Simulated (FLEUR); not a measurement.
# RuRh (P-6m2) in FLEUR: a series of runs

Runs on RuRh. Level: PBEsol. Tasks: single point.

Program: FLEUR MaX-R8.1 (later development tree). These are calculated values, not measurements. Logs are shortened: lines on timing, memory, paths and dates and some standing lists are left out, and cuts for length are marked.

## Step 1: Starting point

It takes space group P-6m2 (No. 187, hexagonal). The conventional cell has a = 2.797 Å, b = 2.797 Å, c = 4.437 Å, α = 90.00°, β = 90.00°, γ = 120.00°. Around Rh (site symmetry -6m2) lie 6 Ru at 2.74 Å and 6 Rh at 2.80 Å. Around Ru (site symmetry -6m2) lie 6 Rh at 2.74 Å and 6 Ru at 2.80 Å.

The cell comes from a database or a generator and needn't be the stable form of this composition.

## Step 2: Single point, PBEsol

The input, inp.xml:

```xml
<?xml version="1.0" encoding="UTF-8" standalone="no"?>
<fleurInput fleurInputVersion="0.39">
   <comment>
      RuRh                                                                                                
   </comment>
   <calculationSetup>
      <cutoffs Kmax="4.58" Gmax="14.2" GmaxXC="14.2" numbands="0"/>
      <scfLoop itmax="60" minDistance="0.00001" maxIterBroyd="15" imix="Anderson" alpha="0.05" precondParam="0.0" spinf="2.0" sdNocoIR="T"/>
      <coreElectrons ctail="T" frcor="F" kcrel="0" coretail_lmax="0"/>
      <xcFunctional name="PBEs" relativisticCorrections="F"/>
      <magnetism jspins="1"/>
      <soc l_soc="F" theta="0.0" phi="0.0" spav="F"/>
      <expertModes spex="0" secvar="F"/>
      <geometryOptimization l_f="F" forcealpha="1.0" forcemix="BFGS" epsdisp="0.00001" epsforce="0.00001"/>
      <ldaU l_linMix="F" mixParam="0.05" spinf="1.0"/>
   </calculationSetup>
   <cell>
      <bzIntegration valenceElectrons="33.0" mode="hist" fermiSmearingEnergy="0.00183747">
         <kPointListSelection listName="default-1"/>
         <!-- k-points included here -->
         <xi:include xmlns:xi="http://www.w3.org/2001/XInclude" href="kpts.xml"> </xi:include>
      </bzIntegration>
      <!-- symmetry operations included here -->
      <xi:include xmlns:xi="http://www.w3.org/2001/XInclude" href="sym.xml"> </xi:include>
      <bulkLattice scale="1.0">
         <bravaisMatrix>
            <row-1>    5.2853282286839365     0.0000000001889726     0.0000000000000000</row-1>
            <row-2>   -2.6426641143419682     4.5772285133627193     0.0000000000000000</row-2>
            <row-3>    0.0000000000000000     0.0000000000000000     8.3849414279724712</row-3>
         </bravaisMatrix>
      </bulkLattice>
   </cell>
   <atomSpecies>
[... 17 lines left out ...]
      <species name="Ruthenium (Ru)" element="Ru" atomicNumber="44">
         <mtSphere radius="2.14" gridPoints="793" logIncrement="0.016"/>
         <atomicCutoffs lmax="10" lnonsphr="10"/>
         <electronConfig flipSpins="F">
            <coreConfig>(1s1/2) (2s1/2) (2p1/2) (2p3/2) (3s1/2) (3p1/2) (3p3/2) (3d3/2) (3d5/2)</coreConfig>
            <valenceConfig>(4s1/2) (4p1/2) (4p3/2) (5s1/2) (4d3/2) (4d5/2)</valenceConfig>
            <stateOccupation state="(5s1/2)" spinUp="0.500000" spinDown="0.500000"/>
            <stateOccupation state="(4d3/2)" spinUp="1.400000" spinDown="1.400000"/>
            <stateOccupation state="(4d5/2)" spinUp="2.100000" spinDown="2.100000"/>
         </electronConfig>
         <energyParameters s="5" p="5" d="4" f="4"/>
         <lo type="SCLO" l="0" n="4" eDeriv="0"/>
         <lo type="SCLO" l="1" n="4" eDeriv="0"/>
         <lo type="SCLO" l="1" n="4" eDeriv="1"/>
         <lo type="SCLO" l="2" n="4" eDeriv="2"/>
         <lo type="SCLO" l="3" n="4" eDeriv="2"/>
      </species>
   </atomSpecies>
   <atomGroups>
      <atomGroup species="Rhodium (Rh)">
         <relPos label="                   1">-1.000/3.000 1.000/3.000 .0000000000</relPos>
         <force calculate="T" relaxXYZ="TTT"/>
      </atomGroup>
      <atomGroup species="Ruthenium (Ru)">
         <relPos label="                   2">.0000000000 .0000000000 1.000/2.000</relPos>
         <force calculate="T" relaxXYZ="TTT"/>
      </atomGroup>
   </atomGroups>
   <output dos="F" band="F" slice="F">
      <checks vchk="F" cdinf="F"/>
      <bandDOS minEnergy="-.5*Htr" maxEnergy="0.5*Htr" sigma="0.015" storeEVData="T"/>
      <vacuumDOS vacdos="F" integ="F" star="F" nstars="0" locx1="0.0" locy1="0.0" locx2="0.0" locy2="0.0" nstm="0" tworkf="0.0"/>
      <unfoldingBand unfoldBand="F" supercellX="1" supercellY="1" supercellZ="1"/>
      <plotting iplot="0" polar="F">
         <plot TwoD="T" vec1="  1.0  0.0  0.0" vec2="  0.0  1.0  0.0" vec3="  0.0  0.0  1.0" zero="  0.0  0.0  0.0" file="plot"/>
      </plotting>
      <chargeDensitySlicing numkpt="0" minEigenval="0.0" maxEigenval="0.0" nnne="0" pallst="F"/>
      <specialOutput eonly="F"/>
      <moessbauerParams electricFieldGradient="T" isomerShift="T" coreHyperfine="T" valenceHyperfine="T"/>
      <magneticCircularDichroism mcd="F" energyLo="-10.0" energyUp="0.0"/>
   </output>
  <!-- We include the file relax.xml here to enable relaxations (see documentation) -->
  <xi:include xmlns:xi="http://www.w3.org/2001/XInclude" href="relax.xml"> <xi:fallback/> </xi:include>
</fleurInput>
```

The input, crystal.txt:

```
RuRh
&input cartesian=F /
2.7968752508  0.0000000001  0.0000000000
-1.3984376254  2.4221650184  0.0000000000
0.0000000000  0.0000000000  4.4371199185
1.8897261246
1.0 1.0 1.0

2
45 0.6666666667  0.3333333333  0.0000000000
44 0.0000000000  0.0000000000  0.5000000000

&kpt div1=11 div2=11 div3=6 gamma=T /
```

Potentials or basis: all-electron, FLAPW.

Started as:

```bash
$ inpgen -f crystal.txt -profile fastHighL
$ # inp.xml edited to the form shown
$ fleur_MPI
```

Standard output:

```text
Welcome to FLEUR        (www.flapw.de)
      MaX-Release 8.1          (www.max-centre.eu)

 ========== k-point set info ==========
 Selected k-point list: default-1
 k-point list type: mesh
 11 x 11 x 6
 Number of k points: 64

 ------------Calculation Setup---------------------------
 Number of MPI-tasks      :            1
 Number of PE/node        :            1
 Number of OMP-threads    :            1
 Most efficient MPI parallelization for:
           1           2           4           8          16          32          64
 Additional eigenvalue parallelization possible
 Number of basis functions:          408
 Approximate size of matrices (H+S) per k-point:         0.005 GB
 --------------------------------------------------------
 Iteration:     1   Distance:      18.81050287 me/bohr^3
 Iteration:     2   Distance:      16.45333383 me/bohr^3
 Iteration:     3   Distance:       5.23563687 me/bohr^3
 Iteration:     4   Distance:       4.17605171 me/bohr^3
 Iteration:     5   Distance:       4.17565378 me/bohr^3
 Iteration:     6   Distance:       1.41504792 me/bohr^3
 Iteration:     7   Distance:       0.38028602 me/bohr^3
 Iteration:     8   Distance:       0.10783016 me/bohr^3
 Iteration:     9   Distance:       0.04515441 me/bohr^3
 Iteration:    10   Distance:       0.03965818 me/bohr^3
 Iteration:    11   Distance:       0.00311677 me/bohr^3
 Iteration:    12   Distance:       0.00207364 me/bohr^3
 Iteration:    13   Distance:       0.00092241 me/bohr^3
 Iteration:    14   Distance:       0.00049676 me/bohr^3
 Iteration:    15   Distance:       0.00021706 me/bohr^3
 Iteration:    16   Distance:       0.00017461 me/bohr^3
 Iteration:    17   Distance:       0.00012147 me/bohr^3
 Iteration:    18   Distance:       0.00004861 me/bohr^3
 Iteration:    19   Distance:       0.00001027 me/bohr^3
 Iteration:    20   Distance:       0.00000156 me/bohr^3

 ********************************************************************
 Run finished successfully
 Stop message:
   all done
 ********************************************************************
```

Run time: 5.4 min. Hardware: 1 thread of Intel Xeon at 2.50GHz (Skylake/Cascade Lake), shared host; peak memory 0.08 GiB.

Results:

```yaml
Free_energy: -253405.3585 eV
Band_gap_on_the_k_mesh: none (metal or under the smearing width)
Valence_electrons_inside_the_program's_atomic_spheres: Rh 14.52; Ru 13.31 (radii Rh 2.14, Ru 2.14 bohr)
```

Levels at points of the mesh, in eV from the Fermi level:
| k point | band 14 | band 15 | band 16 | band 17 | band 18 | band 19 |
| --- | --- | --- | --- | --- | --- | --- |
| (0.00, 0.00, 0.00) | -1.89 | -1.89 | -1.70 | -1.70 | 0.52 | 0.52 |
| (0.00, 0.00, 0.50) | -2.56 | -2.56 | -2.54 | -0.35 | -0.35 | 0.23 |

Core levels (eV from the Fermi level):
| atom | levels |
| --- | --- |
| 1 Rh | 1s1/2 -23009.7, 2s1/2 -3332.6, 2p1/2 -3085.8, 2p3/2 -2941.3, 3s1/2 -592.5, 3p1/2 -495.9, 3p3/2 -471.1, 3d3/2 -300.0, 3d5/2 -295.1 |
| 2 Ru | 1s1/2 -21910.0, 2s1/2 -3147.3, 2p1/2 -2908.4, 2p3/2 -2777.5, 3s1/2 -551.4, 3p1/2 -458.8, 3p3/2 -436.6, 3d3/2 -272.5, 3d5/2 -268.1 |

## Step 3: Single point, PBEsol

This run uses another cell than the first one, of 14.35 Å³/atom, 0.955 times its volume.

Changes to inp.xml since step 2:

```diff
@@ -26,5 +26,5 @@
          <bravaisMatrix>
-            <row-1>    5.2853282286839365     0.0000000001889726     0.0000000000000000</row-1>
-            <row-2>   -2.6426641143419682     4.5772285133627193     0.0000000000000000</row-2>
-            <row-3>    0.0000000000000000     0.0000000000000000     8.3849414279724712</row-3>
+            <row-1>    5.2040025528749272     0.0000000000000000     0.0000000000000000</row-1>
+            <row-2>   -2.6020012765319502     4.5067984121951099     0.0000000000000000</row-2>
+            <row-3>    0.0000000000000000     0.0000000000000000     8.2559218103616470</row-3>
          </bravaisMatrix>
@@ -34,4 +34,4 @@
       <species name="Rhodium (Rh)" element="Rh" atomicNumber="45">
-         <mtSphere radius="2.14" gridPoints="793" logIncrement="0.016"/>
-         <atomicCutoffs lmax="10" lnonsphr="10"/>
+         <mtSphere radius="2.14" gridPoints="781" logIncrement="0.016"/>
+         <atomicCutoffs lmax="9" lnonsphr="9"/>
          <electronConfig flipSpins="F">
@@ -51,4 +51,4 @@
       <species name="Ruthenium (Ru)" element="Ru" atomicNumber="44">
-         <mtSphere radius="2.14" gridPoints="793" logIncrement="0.016"/>
-         <atomicCutoffs lmax="10" lnonsphr="10"/>
+         <mtSphere radius="2.14" gridPoints="781" logIncrement="0.016"/>
+         <atomicCutoffs lmax="9" lnonsphr="9"/>
          <electronConfig flipSpins="F">
```

The input, crystal.txt:

```
RuRh
&input cartesian=F /
2.7538395565  0.0000000000  0.0000000000
-1.3769197783  2.3848950139  0.0000000000
0.0000000000  0.0000000000  4.3688456771
1.8897261246
1.0 1.0 1.0

2
45 0.6666666667  0.3333333333  0.0000000000
44 0.0000000000  0.0000000000  0.5000000000

&kpt div1=11 div2=11 div3=6 gamma=T /
```

Potentials or basis: all-electron, FLAPW.

Started as:

```bash
$ inpgen -f crystal.txt -profile fastHighL
$ # inp.xml edited to the form shown
$ fleur_MPI
```

Wall time 4.4 min (1 thread of Intel Xeon at 2.50GHz (Skylake/Cascade Lake), shared host); peak memory 0.07 GiB.

It converged, with:

| Quantity | Value |
| --- | --- |
| Free energy | -253405.5580 eV |
| Band gap on the k mesh | none (metal or under the smearing width) |
| Valence electrons inside the program's atomic spheres | Rh 14.56; Ru 13.35 (radii Rh 2.14, Ru 2.14 bohr) |

Levels at points of the mesh, in eV from the Fermi level:
```csv
k point,band 14,band 15,band 16,band 17,band 18,band 19
"(0.00, 0.00, 0.00)",-2.03,-2.03,-1.83,-1.83,0.56,0.56
"(0.00, 0.00, 0.50)",-2.76,-2.76,-2.72,-0.37,-0.37,0.25
```

Core levels (eV from the Fermi level):
```tsv
atom	levels
1 Rh	1s1/2 -23009.8, 2s1/2 -3332.7, 2p1/2 -3085.9, 2p3/2 -2941.4, 3s1/2 -592.6, 3p1/2 -496.0, 3p3/2 -471.2, 3d3/2 -300.1, 3d5/2 -295.2
2 Ru	1s1/2 -21910.1, 2s1/2 -3147.3, 2p1/2 -2908.4, 2p3/2 -2777.6, 3s1/2 -551.5, 3p1/2 -458.8, 3p3/2 -436.6, 3d3/2 -272.5, 3d5/2 -268.2
```

## Step 4: Single point, PBEsol

This run uses another cell than the first one, of 13.66 Å³/atom, 0.909 times its volume.

Changes to inp.xml since step 3:

```diff
@@ -26,5 +26,5 @@
          <bravaisMatrix>
-            <row-1>    5.2040025528749272     0.0000000000000000     0.0000000000000000</row-1>
-            <row-2>   -2.6020012765319502     4.5067984121951099     0.0000000000000000</row-2>
-            <row-3>    0.0000000000000000     0.0000000000000000     8.2559218103616470</row-3>
+            <row-1>    5.1200523477563298     0.0000000000000000     0.0000000000000000</row-1>
+            <row-2>   -2.5600261739726511     4.4340954019240808     0.0000000000000000</row-2>
+            <row-3>    0.0000000000000000     0.0000000000000000     8.1227384917172660</row-3>
          </bravaisMatrix>
@@ -34,3 +34,3 @@
       <species name="Rhodium (Rh)" element="Rh" atomicNumber="45">
-         <mtSphere radius="2.14" gridPoints="781" logIncrement="0.016"/>
+         <mtSphere radius="2.14" gridPoints="771" logIncrement="0.017"/>
          <atomicCutoffs lmax="9" lnonsphr="9"/>
@@ -51,3 +51,3 @@
       <species name="Ruthenium (Ru)" element="Ru" atomicNumber="44">
-         <mtSphere radius="2.14" gridPoints="781" logIncrement="0.016"/>
+         <mtSphere radius="2.14" gridPoints="771" logIncrement="0.016"/>
          <atomicCutoffs lmax="9" lnonsphr="9"/>
```

The input, crystal.txt:

```
RuRh
&input cartesian=F /
2.7094150211  0.0000000000  0.0000000000
-1.3547075106  2.3464222377  0.0000000000
0.0000000000  0.0000000000  4.2983681000
1.8897261246
1.0 1.0 1.0

2
45 0.6666666667  0.3333333333  0.0000000000
44 0.0000000000  0.0000000000  0.5000000000

&kpt div1=11 div2=11 div3=6 gamma=T /
```

Started as:

```bash
$ inpgen -f crystal.txt -profile fastHighL
$ # inp.xml edited to the form shown
$ fleur_MPI
```

It took 3.7 min on 1 thread of Intel Xeon at 2.50GHz (Skylake/Cascade Lake), shared host; peak memory 0.08 GiB.

It converged, with:

```yaml
Free_energy: -253405.6650 eV
Band_gap_on_the_k_mesh: none (metal or under the smearing width)
Valence_electrons_inside_the_program's_atomic_spheres: Rh 14.61; Ru 13.40 (radii Rh 2.14, Ru 2.14 bohr)
```

Levels at points of the mesh, in eV from the Fermi level:
```tsv
k point	band 13	band 14	band 15	band 16	band 17	band 18	band 19	band 20
(0.00, 0.00, 0.00)	-2.88	-2.20	-2.20	-1.97	-1.97	0.60	0.60	0.86
(0.00, 0.00, 0.50)	-3.34	-2.97	-2.97	-2.92	-0.40	-0.40	0.27	0.27
```

Core levels (eV from the Fermi level):
| atom | levels |
| --- | --- |
| 1 Rh | 1s1/2 -23009.8, 2s1/2 -3332.7, 2p1/2 -3086.0, 2p3/2 -2941.5, 3s1/2 -592.7, 3p1/2 -496.1, 3p3/2 -471.3, 3d3/2 -300.2, 3d5/2 -295.3 |
| 2 Ru | 1s1/2 -21910.1, 2s1/2 -3147.3, 2p1/2 -2908.4, 2p3/2 -2777.6, 3s1/2 -551.5, 3p1/2 -458.9, 3p3/2 -436.7, 3d3/2 -272.5, 3d5/2 -268.2 |

## Step 5: Summary

```csv
cell,lmax,lnonsphr,gap on the mesh (eV)
"P-6m2, 15.03 Å³/atom","Rh 10, Ru 10","Rh 10, Ru 10",none
"P-6m2, 14.35 Å³/atom","Rh 9, Ru 9","Rh 9, Ru 9",none
"P-6m2, 13.66 Å³/atom","Rh 9, Ru 9","Rh 9, Ru 9",none
```

Alike in all rows: task single point; level PBEsol; potentials or basis all-electron, FLAPW; no spin polarisation; k mesh 11 × 11 × 6; smearing fermi-dirac 0.05 eV; kmax 4.58 1/bohr.

Every run on the cell as given and a fine mesh finds a metal.

Compare energies only between runs with the same functional and basis.
